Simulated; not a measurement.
# C9H8: a spread of methods and bases

How do the results and run time of C9H8 respond when the settings are drawn wide?

Method: the settings change from run to run; program: unnamed code, Gaussian basis.

**1. The geometry**

The geometry comes from an earlier relaxation with PBE0-D4 in a triple-zeta def2 set; it is a stationary point, not always the lowest conformer.

SMILES `CC#Cc1ccccc1`, 17 atoms, charge 0, spin multiplicity 1.

Atoms are counted from 1 here; the program's logs count them from 0.

Bond lengths: C1–C2 1.449 Å, C1–H10 1.093 Å, C1–H11 1.093 Å, C1–H12 1.093 Å, C2–C3 1.205 Å, C3–C4 1.423 Å, C4–C5 1.398 Å, C4–C9 1.398 Å, C5–C6 1.384 Å, C5–H13 1.083 Å, C6–C7 1.388 Å, C6–H14 1.084 Å, C7–C8 1.388 Å, C7–H15 1.084 Å, C8–C9 1.384 Å, C8–H16 1.084 Å, C9–H17 1.083 Å. Angles: C2–C1–H10 111.0°, C2–C1–H11 111.0°, C2–C1–H12 111.0°, H10–C1–H11 107.9°, H10–C1–H12 108.0°, H11–C1–H12 107.8°, C1–C2–C3 179.9°, C2–C3–C4 179.9°, C3–C4–C5 120.6°, C3–C4–C9 120.5°, C5–C4–C9 118.9°, C4–C5–C6 120.4°, C4–C5–H13 119.1°, C6–C5–H13 120.5°, C5–C6–C7 120.3°, C5–C6–H14 119.6°, C7–C6–H14 120.1°, C6–C7–C8 119.7° and more.

As a file:

```
C     3.3561   -1.5041   -1.1697
C     2.0967   -0.9378   -0.7312
C     1.0490   -0.4682   -0.3665
C    -0.1883    0.0851    0.0661
C    -0.6866    1.2547   -0.5152
C    -1.8901    1.7899   -0.0910
C    -2.6155    1.1704    0.9168
C    -2.1290    0.0088    1.4997
C    -0.9263   -0.5320    1.0805
H     3.9300   -0.7791   -1.7521
H     3.1929   -2.3848   -1.7967
H     3.9667   -1.8096   -0.3161
H    -0.1178    1.7357   -1.3017
H    -2.2648    2.6974   -0.5504
H    -3.5579    1.5918    1.2471
H    -2.6910   -0.4800    2.2873
H    -0.5432   -1.4386    1.5329
```

**2. B3LYP5/ANO-RCC-VTZP**

Options: charge -1, multiplicity 2.

The input, in.yaml:

```yaml
crystal:
  periodic: [false, false, false]
  atoms:
    - {symbol: C, position_ang: [3.356059, -1.504055, -1.169655]}
    - {symbol: C, position_ang: [2.096704, -0.937840, -0.731196]}
    - {symbol: C, position_ang: [1.049000, -0.468245, -0.366463]}
    - {symbol: C, position_ang: [-0.188309, 0.085093, 0.066135]}
    - {symbol: C, position_ang: [-0.686624, 1.254733, -0.515196]}
    - {symbol: C, position_ang: [-1.890081, 1.789892, -0.090957]}
    - {symbol: C, position_ang: [-2.615535, 1.170368, 0.916805]}
    - {symbol: C, position_ang: [-2.129033, 0.008799, 1.499673]}
    - {symbol: C, position_ang: [-0.926331, -0.531992, 1.080462]}
    - {symbol: H, position_ang: [3.930007, -0.779106, -1.752057]}
    - {symbol: H, position_ang: [3.192946, -2.384819, -1.796675]}
    - {symbol: H, position_ang: [3.966730, -1.809640, -0.316137]}
    - {symbol: H, position_ang: [-0.117767, 1.735707, -1.301685]}
    - {symbol: H, position_ang: [-2.264756, 2.697449, -0.550366]}
    - {symbol: H, position_ang: [-3.557851, 1.591775, 1.247119]}
    - {symbol: H, position_ang: [-2.691038, -0.479991, 2.287287]}
    - {symbol: H, position_ang: [-0.543222, -1.438627, 1.532906]}
basis:
  gaussian: {orbitals: ANO-RCC-VTZP}
total_charge: -1
magnetization: {spin_polarized: true, initial_magnetization: 1}
hamiltonian: {xc: {name: B3LYP5}}
output: {forces: true}
```

On the command line:

```sh
dft run in.yaml --threads 2 --pin off --events-out ev --progress --plain --max-ram 32768MiB --backend cuda --devices 0, --max-vram 18GiB
```

Standard output, shortened:

```text
Functional definition: B3LYP5
  name "B3LYP5"
  cite "Stephens, Devlin, Chabalowski & Frisch, J. Phys. Chem. 98, 11623 (1994) doi:10.1021/j100096a001"
  cite "Becke, Phys. Rev. A 38, 3098 (1988) doi:10.1103/PhysRevA.38.3098"
  cite "Lee, Yang & Parr, Phys. Rev. B 37, 785 (1988) doi:10.1103/PhysRevB.37.785"
  cite "Vosko, Wilk & Nusair, Can. J. Phys. 58, 1200 (1980) doi:10.1139/p80-159"
[...]
2331 factors; their error is unknown
[...]
mean field -9462.72242538 eV, -347.7486350691 hartree, gradient 2.9e-6 eV, S^2 0.750855; 20 other end points of the search recorded, 0 dependent functions left out
[...]
reference -9462.72270891 eV, -347.7486454888 hartree; 32, 31 occupied and 350, 351 virtual orbitals, 2331 factors
Total energy: -9462.72270891 eV, -347.7486454888 hartree
Relativity: scalar
Atom 0 at     3.356059    -1.504055    -1.169655 Å, force    -0.045341    -0.112972    -0.129236 eV/Å
Atom 1 at     2.096704    -0.937840    -0.731196 Å, force    -0.220077    -0.264611    -0.353927 eV/Å
Atom 2 at     1.049000    -0.468245    -0.366463 Å, force    -0.105058     0.322007     0.345285 eV/Å
Atom 3 at    -0.188309     0.085093     0.066135 Å, force     0.869273    -0.211745    -0.102443 eV/Å
Atom 4 at    -0.686624     1.254733    -0.515196 Å, force    -0.301365     0.405400    -0.295411 eV/Å
Atom 5 at    -1.890081     1.789892    -0.090957 Å, force     0.172243     0.114666    -0.340738 eV/Å
Atom 6 at    -2.615535     1.170368     0.916805 Å, force    -0.441767     0.323329     0.290908 eV/Å
Atom 7 at    -2.129033     0.008799     1.499673 Å, force     0.107972    -0.377073     0.095691 eV/Å
Atom 8 at    -0.926331    -0.531992     1.080462 Å, force    -0.394418    -0.283575     0.321126 eV/Å
Atom 9 at     3.930007    -0.779106    -1.752057 Å, force     0.109653     0.036059    -0.073905 eV/Å
Atom 10 at     3.192946    -2.384819    -1.796675 Å, force     0.121174     0.125194     0.085590 eV/Å
Atom 11 at     3.966730    -1.809640    -0.316137 Å, force     0.193161    -0.095941     0.143398 eV/Å
Atom 12 at    -0.117767     1.735707    -1.301685 Å, force    -0.023939    -0.014750     0.012713 eV/Å
Atom 13 at    -2.264756     2.697449    -0.550366 Å, force    -0.007755     0.009340    -0.011296 eV/Å
Atom 14 at    -3.557851     1.591775     1.247119 Å, force    -0.002612     0.017966     0.019547 eV/Å
Atom 15 at    -2.691038    -0.479991     2.287287 Å, force    -0.010317    -0.011019     0.006793 eV/Å
Atom 16 at    -0.543222    -1.438627     1.532906 Å, force    -0.020827     0.017727    -0.014095 eV/Å
Dipole moment:    -1.056071     0.413096     0.305909 e Å
```

Wall time 50 s (1 × H100 (card shared with other runs) with 2 threads of AMD EPYC 7R13, shared host); peak host memory 1.5 GiB.

Largest force 0.901 eV/Å, ⟨S²⟩ 0.751.

**3. B3LYP/def2-mTZVPP**

This run has D4 dispersion, the search for lower states set to off.

Changes to in.yaml since step 2:

```diff
@@ -21,6 +21,4 @@
 basis:
-  gaussian: {orbitals: ANO-RCC-VTZP}
-total_charge: -1
-magnetization: {spin_polarized: true, initial_magnetization: 1}
-hamiltonian: {xc: {name: B3LYP5}}
-output: {forces: true}
+  gaussian: {orbitals: def2-mTZVPP}
+hamiltonian: {xc: {name: B3LYP}, dispersion: d4}
+scf: {lower_state_search: off}
```

On the command line:

```sh
dft run in.yaml --threads 2 --pin off --events-out ev --progress --plain --max-ram 32768MiB --backend cpu
```

Standard output, shortened:

```text
Functional definition: B3LYP
  name "B3LYP"
  cite "Stephens, Devlin, Chabalowski & Frisch, J. Phys. Chem. 98, 11623 (1994) doi:10.1021/j100096a001"
  cite "Becke, Phys. Rev. A 38, 3098 (1988) doi:10.1103/PhysRevA.38.3098"
  cite "Lee, Yang & Parr, Phys. Rev. B 37, 785 (1988) doi:10.1103/PhysRevB.37.785"
  cite "Vosko, Wilk & Nusair, Can. J. Phys. 58, 1200 (1980) doi:10.1139/p80-159"
[...]
2120 factors; their error is unknown
[...]
mean field -9465.06580122 eV, -347.8347525428 hartree, gradient 7.4e-6 eV, S^2 0.000000; 0 other end points of the search recorded, 0 dependent functions left out
reference -9465.06613483 eV, -347.8347648029 hartree; 31, 31 occupied and 180, 180 virtual orbitals, 2120 factors
Total energy: -9465.78078278 eV, -347.8610276303 hartree
Checks for a lower state left out: stability, starts, cluster_reference, orbital_swaps, neighbouring_geometries, increment
```

Wall time 3.2 s (2 threads of AMD EPYC 7R13, shared host).

**4. SVWN5/ANO-RCC-VTZP**

Set apart from the defaults: coordinates scaled by 1.12.

The input, in.yaml:

```yaml
crystal:
  periodic: [false, false, false]
  atoms:
    - {symbol: C, position_ang: [3.758786, -1.684541, -1.310014]}
    - {symbol: C, position_ang: [2.348308, -1.050381, -0.818940]}
    - {symbol: C, position_ang: [1.174880, -0.524434, -0.410438]}
    - {symbol: C, position_ang: [-0.210906, 0.095304, 0.074071]}
    - {symbol: C, position_ang: [-0.769019, 1.405301, -0.577020]}
    - {symbol: C, position_ang: [-2.116890, 2.004679, -0.101872]}
    - {symbol: C, position_ang: [-2.929399, 1.310813, 1.026822]}
    - {symbol: C, position_ang: [-2.384517, 0.009855, 1.679634]}
    - {symbol: C, position_ang: [-1.037491, -0.595831, 1.210118]}
    - {symbol: H, position_ang: [4.401608, -0.872599, -1.962304]}
    - {symbol: H, position_ang: [3.576099, -2.670997, -2.012276]}
    - {symbol: H, position_ang: [4.442738, -2.026796, -0.354073]}
    - {symbol: H, position_ang: [-0.131899, 1.943992, -1.457887]}
    - {symbol: H, position_ang: [-2.536527, 3.021143, -0.616410]}
    - {symbol: H, position_ang: [-3.984793, 1.782788, 1.396773]}
    - {symbol: H, position_ang: [-3.013963, -0.537589, 2.561761]}
    - {symbol: H, position_ang: [-0.608408, -1.611262, 1.716855]}
basis:
  gaussian: {orbitals: ANO-RCC-VTZP}
hamiltonian: {xc: {name: SVWN5}}
output: {forces: true}
```

On the command line:

```sh
dft run in.yaml --threads 2 --pin off --events-out ev --progress --plain --max-ram 32768MiB --backend cuda --devices 0, --max-vram 18GiB
```

Standard output, shortened:

```text
Functional definition: SVWN5
  name "SVWN5"
  cite "Dirac, Proc. Camb. Phil. Soc. 26, 376 (1930) doi:10.1017/S0305004100016108"
  cite "Slater, Phys. Rev. 81, 385 (1951) doi:10.1103/PhysRev.81.385"
  cite "Vosko, Wilk & Nusair, Can. J. Phys. 58, 1200 (1980) doi:10.1139/p80-159"
[...]
2331 factors; their error is unknown
[...]
mean field -9375.45878287 eV, -344.5417553563 hartree, gradient 6.9e-6 eV, S^2 0.000000; 0 other end points of the search recorded, 0 dependent functions left out
[...]
reference -9375.45885734 eV, -344.5417580928 hartree; 31, 31 occupied and 351, 351 virtual orbitals, 2331 factors
Total energy: -9375.45885734 eV, -344.5417580928 hartree
Relativity: scalar
Atom 0 at     3.758786    -1.684541    -1.310014 Å, force    -0.712061     0.310848     0.245804 eV/Å
Atom 1 at     2.348308    -1.050381    -0.818940 Å, force    -4.316182     1.932795     1.504153 eV/Å
[...]
Atom 7 at    -2.384517     0.009855     1.679634 Å, force     1.316640     1.081434    -1.795009 eV/Å
Atom 8 at    -1.037491    -0.595831     1.210118 Å, force    -0.780954     1.809433    -0.890575 eV/Å
Atom 9 at     4.401608    -0.872599    -1.962304 Å, force    -1.632079    -1.797325     1.555317 eV/Å
Atom 10 at     3.576099    -2.670997    -2.012276 Å, force     0.266628     2.333819     1.663315 eV/Å
Atom 11 at     4.442738    -2.026796    -0.354073 Å, force    -1.723648     0.858804    -2.142440 eV/Å
Atom 12 at    -0.131899     1.943992    -1.457887 Å, force    -1.545580    -1.343348     2.166254 eV/Å
Atom 13 at    -2.536527     3.021143    -0.616410 Å, force     1.044377    -2.501079     1.257619 eV/Å
Atom 14 at    -3.984793     1.782788     1.396773 Å, force     2.596920    -1.161332    -0.910323 eV/Å
Atom 15 at    -3.013963    -0.537589     2.561761 Å, force     1.559308     1.336934    -2.169985 eV/Å
Atom 16 at    -0.608408    -1.611262     1.716855 Å, force    -1.032477     2.495531    -1.260763 eV/Å
Dipole moment:     0.118527    -0.053817    -0.040787 e Å
```

Run time: 11 s. Hardware: 1 × H100 (card shared with other runs) with 2 threads of AMD EPYC 7R13, shared host; peak host memory 1.2 GiB.

Largest force 4.963 eV/Å, dipole 0.66 D.

**5. r2SCANh/aug-pcseg-2**

Options: coordinates scaled by 1.12, a point charge of 0.50 e beside it, D3(BJ) dispersion, the search for lower states set to light.

Changes to in.yaml since step 4:

```diff
@@ -21,4 +21,5 @@
 basis:
-  gaussian: {orbitals: ANO-RCC-VTZP}
-hamiltonian: {xc: {name: SVWN5}}
+  gaussian: {orbitals: aug-pcseg-2, point_charges: [{charge: 0.50, position_ang: [7.503, -0.967, 0.342]}]}
+hamiltonian: {xc: {name: r2SCANh}, dispersion: d3bj}
+scf: {lower_state_search: light}
 output: {forces: true}
```

Same command.

Standard output, shortened:

```text
Warning: the engine holds no damping parameters fitted to this dispersion correction and functional, so the run takes those fitted to r2scanh beside the three-body term, which d3bj leaves out (hamiltonian.dispersion, under Limitations)
Functional definition: r2SCANh
  name "r2SCANh"
  cite "Bursch, Neugebauer, Ehlert & Grimme, J. Chem. Phys. 156, 134105 (2022) doi:10.1063/5.0086040"
  cite "Furness, Kaplan, Ning, Perdew & Sun, J. Phys. Chem. Lett. 11, 8208 (2020) doi:10.1021/acs.jpclett.0c02405"
  cite "Furness, Kaplan, Ning, Perdew & Sun, J. Phys. Chem. Lett. 11, 9248 (2020) doi:10.1021/acs.jpclett.0c03077"
  parent r2scan
[...]
2304 factors; their error is unknown
[...]
a density is far from that of the atoms, so the factors are made again for it
3708 factors; integrals over basis functions are off by at most 6.4e-4 eV
mean field -9452.04133707 eV, -347.3561123134 hartree, gradient 1.4e-5 eV, S^2 0.000000; 0 other end points of the search recorded, 1 dependent functions left out
[...]
Atom 6 at    -2.929399     1.310813     1.026822 Å, force     1.879926    -0.839853    -0.657836 eV/Å
Atom 7 at    -2.384517     0.009855     1.679634 Å, force     1.155040     0.950066    -1.571243 eV/Å
Atom 8 at    -1.037491    -0.595831     1.210118 Å, force    -0.618524     1.509837    -0.763272 eV/Å
Atom 9 at     4.401608    -0.872599    -1.962304 Å, force    -1.845921    -2.014974     1.700628 eV/Å
Atom 10 at     3.576099    -2.670997    -2.012276 Å, force     0.350781     2.639297     1.896188 eV/Å
Atom 11 at     4.442738    -2.026796    -0.354073 Å, force    -1.940843     0.890018    -2.349979 eV/Å
Atom 12 at    -0.131899     1.943992    -1.457887 Å, force    -1.772397    -1.511508     2.453615 eV/Å
Atom 13 at    -2.536527     3.021143    -0.616410 Å, force     1.187733    -2.840209     1.424104 eV/Å
Atom 14 at    -3.984793     1.782788     1.396773 Å, force     2.945635    -1.318453    -1.033793 eV/Å
Atom 15 at    -3.013963    -0.537589     2.561761 Å, force     1.771779     1.513968    -2.464362 eV/Å
Atom 16 at    -0.608408    -1.611262     1.716855 Å, force    -1.192759     2.828617    -1.421103 eV/Å
Dipole moment:    -0.230249     0.036889    -0.008027 e Å
```

It took 22 s on 1 × H100 (card shared with other runs) with 2 threads of AMD EPYC 7R13, shared host; peak host memory 1.4 GiB.

Largest force 5.905 eV/Å, dipole 1.12 D.

**6. wB97/aug-cc-pVDZ**

This run has atoms shaken by 0.03 Å.

The input, in.yaml:

```yaml
crystal:
  periodic: [false, false, false]
  atoms:
    - {symbol: C, position_ang: [3.382032, -1.496830, -1.171847]}
    - {symbol: C, position_ang: [2.136170, -0.967329, -0.708043]}
    - {symbol: C, position_ang: [1.051291, -0.464784, -0.355420]}
    - {symbol: C, position_ang: [-0.152268, 0.055348, 0.062312]}
    - {symbol: C, position_ang: [-0.669521, 1.288220, -0.571500]}
    - {symbol: C, position_ang: [-1.915099, 1.794657, -0.068366]}
    - {symbol: C, position_ang: [-2.619302, 1.172497, 0.929850]}
    - {symbol: C, position_ang: [-2.116321, -0.003770, 1.515272]}
    - {symbol: C, position_ang: [-0.969080, -0.557897, 1.051244]}
    - {symbol: H, position_ang: [3.905723, -0.766900, -1.779715]}
    - {symbol: H, position_ang: [3.160104, -2.390610, -1.763422]}
    - {symbol: H, position_ang: [3.996743, -1.781038, -0.285923]}
    - {symbol: H, position_ang: [-0.106955, 1.799300, -1.326355]}
    - {symbol: H, position_ang: [-2.285353, 2.728603, -0.538493]}
    - {symbol: H, position_ang: [-3.583972, 1.585696, 1.239116]}
    - {symbol: H, position_ang: [-2.661543, -0.477248, 2.327875]}
    - {symbol: H, position_ang: [-0.556379, -1.454573, 1.522080]}
basis:
  gaussian: {orbitals: aug-cc-pVDZ}
hamiltonian: {xc: {name: wB97}}
output: {forces: true}
```

The command is unchanged.

Standard output, shortened:

```text
Functional definition: wB97
  name "wB97"
  cite "Chai & Head-Gordon, J. Chem. Phys. 128, 084106 (2008) doi:10.1063/1.2834918"
  cite "Becke, J. Chem. Phys. 107, 8554 (1997) doi:10.1063/1.475007"
[...]
  # The coefficients of nought are those of the uniform gas.
[...]
      + integral(e_c_pw_opposite_spin*poly(b97_u_opposite, 1, cos1, cos2, cos3, cos4))
2558 factors; their error is unknown
1525 factors; integrals over basis functions are off by at most 3.4e-6 eV
[...]
mean field -9460.34861218 eV, -347.6613990430 hartree, gradient 6.4e-5 eV, S^2 0.000000; 0 other end points of the search recorded, 0 dependent functions left out
[...]
reference -9460.34858093 eV, -347.6613978946 hartree; 31, 31 occupied and 248, 248 virtual orbitals, 2558 factors
Total energy: -9460.34858093 eV, -347.6613978946 hartree
[...]
Atom 7 at    -2.116321    -0.003770     1.515272 Å, force    -1.485347     0.898837     0.007116 eV/Å
Atom 8 at    -0.969080    -0.557897     1.051244 Å, force     2.409442    -0.497515    -0.367569 eV/Å
Atom 9 at     3.905723    -0.766900    -1.779715 Å, force     0.340255     0.228758    -0.254127 eV/Å
Atom 10 at     3.160104    -2.390610    -1.763422 Å, force     0.293706    -0.195241    -0.154654 eV/Å
Atom 11 at     3.996743    -1.781038    -0.285923 Å, force    -0.063928     0.066322    -0.578625 eV/Å
Atom 12 at    -0.106955     1.799300    -1.326355 Å, force     0.383385     0.307271    -0.555269 eV/Å
Atom 13 at    -2.285353     2.728603    -0.538493 Å, force    -0.005119    -0.439076     0.305620 eV/Å
Atom 14 at    -3.583972     1.585696     1.239116 Å, force     0.098148    -0.004526     0.149969 eV/Å
Atom 15 at    -2.661543    -0.477248     2.327875 Å, force    -0.130970    -0.137016     0.105468 eV/Å
Atom 16 at    -0.556379    -1.454573     1.522080 Å, force    -0.126768    -0.102796    -0.019249 eV/Å
Dipole moment:     0.124366    -0.044645    -0.043811 e Å
```

It took 14 s on 1 × H100 (card shared with other runs) with 2 threads of AMD EPYC 7R13, shared host; peak host memory 0.98 GiB.

Largest force 5.973 eV/Å, dipole 0.67 D.

**7. B97M-V/STO-3G**

Options: unrestricted orbitals, high accuracy.

The input, in.yaml:

```yaml
crystal:
  periodic: [false, false, false]
  atoms:
    - {symbol: C, position_ang: [3.356059, -1.504055, -1.169655]}
    - {symbol: C, position_ang: [2.096704, -0.937840, -0.731196]}
    - {symbol: C, position_ang: [1.049000, -0.468245, -0.366463]}
    - {symbol: C, position_ang: [-0.188309, 0.085093, 0.066135]}
    - {symbol: C, position_ang: [-0.686624, 1.254733, -0.515196]}
    - {symbol: C, position_ang: [-1.890081, 1.789892, -0.090957]}
    - {symbol: C, position_ang: [-2.615535, 1.170368, 0.916805]}
    - {symbol: C, position_ang: [-2.129033, 0.008799, 1.499673]}
    - {symbol: C, position_ang: [-0.926331, -0.531992, 1.080462]}
    - {symbol: H, position_ang: [3.930007, -0.779106, -1.752057]}
    - {symbol: H, position_ang: [3.192946, -2.384819, -1.796675]}
    - {symbol: H, position_ang: [3.966730, -1.809640, -0.316137]}
    - {symbol: H, position_ang: [-0.117767, 1.735707, -1.301685]}
    - {symbol: H, position_ang: [-2.264756, 2.697449, -0.550366]}
    - {symbol: H, position_ang: [-3.557851, 1.591775, 1.247119]}
    - {symbol: H, position_ang: [-2.691038, -0.479991, 2.287287]}
    - {symbol: H, position_ang: [-0.543222, -1.438627, 1.532906]}
basis:
  gaussian: {orbitals: STO-3G}
magnetization: {spin_polarized: true, initial_magnetization: 0}
hamiltonian: {xc: {name: B97M-V}}
accuracy: high
```

On the command line:

```sh
dft run in.yaml --threads 2 --pin off --events-out ev --progress --plain --max-ram 32768MiB --backend cpu
```

Standard output, shortened:

```text
Functional definition: B97M-V
  name "B97M-V"
  cite "Mardirossian & Head-Gordon, J. Chem. Phys. 142, 074111 (2015) doi:10.1063/1.4907719"
  cite "Becke, J. Chem. Phys. 107, 8554 (1997) doi:10.1063/1.475007"
  cite "Vydrov & Van Voorhis, J. Chem. Phys. 133, 244103 (2010) doi:10.1063/1.3521275"
  # Of w^i u^j: cxij and so on, Table III.
[...]
  gx(w, u) = cx00 + cx01*u + cx02*u^2 + (cx10 + cx11*u)*w
  gss(w, u) = css00 + css02*u^2 + css10*w + (css32*w^3 + css42*w^4)*u^2
  gos(w, u) = cos00 + cos01*u + cos03*u^3 + cos10*w + cos32*w^3*u^2
[...]
      + integral(e_c_pw_mod_opposite_spin*gos(b97_w_opposite, b97_u_opposite)) + vv10(b, c)
1171 factors; integrals over basis functions are off by at most 1.0e-8 eV
[...]
mean field -9348.10329304 eV, -343.5364596474 hartree, gradient 7.1e-8 eV, S^2 0.000000; 0 other end points of the search recorded, 0 dependent functions left out
reference -9348.10329817 eV, -343.5364598357 hartree; 31, 31 occupied and 22, 22 virtual orbitals, 1171 factors
Total energy: -9348.10329817 eV, -343.5364598357 hartree
```

Run time: 38 s. Hardware: 2 threads of AMD EPYC 7R13, shared host; peak memory 1.3 GiB.

⟨S²⟩ 0.000.

(Part 1 of 2 ends here.)
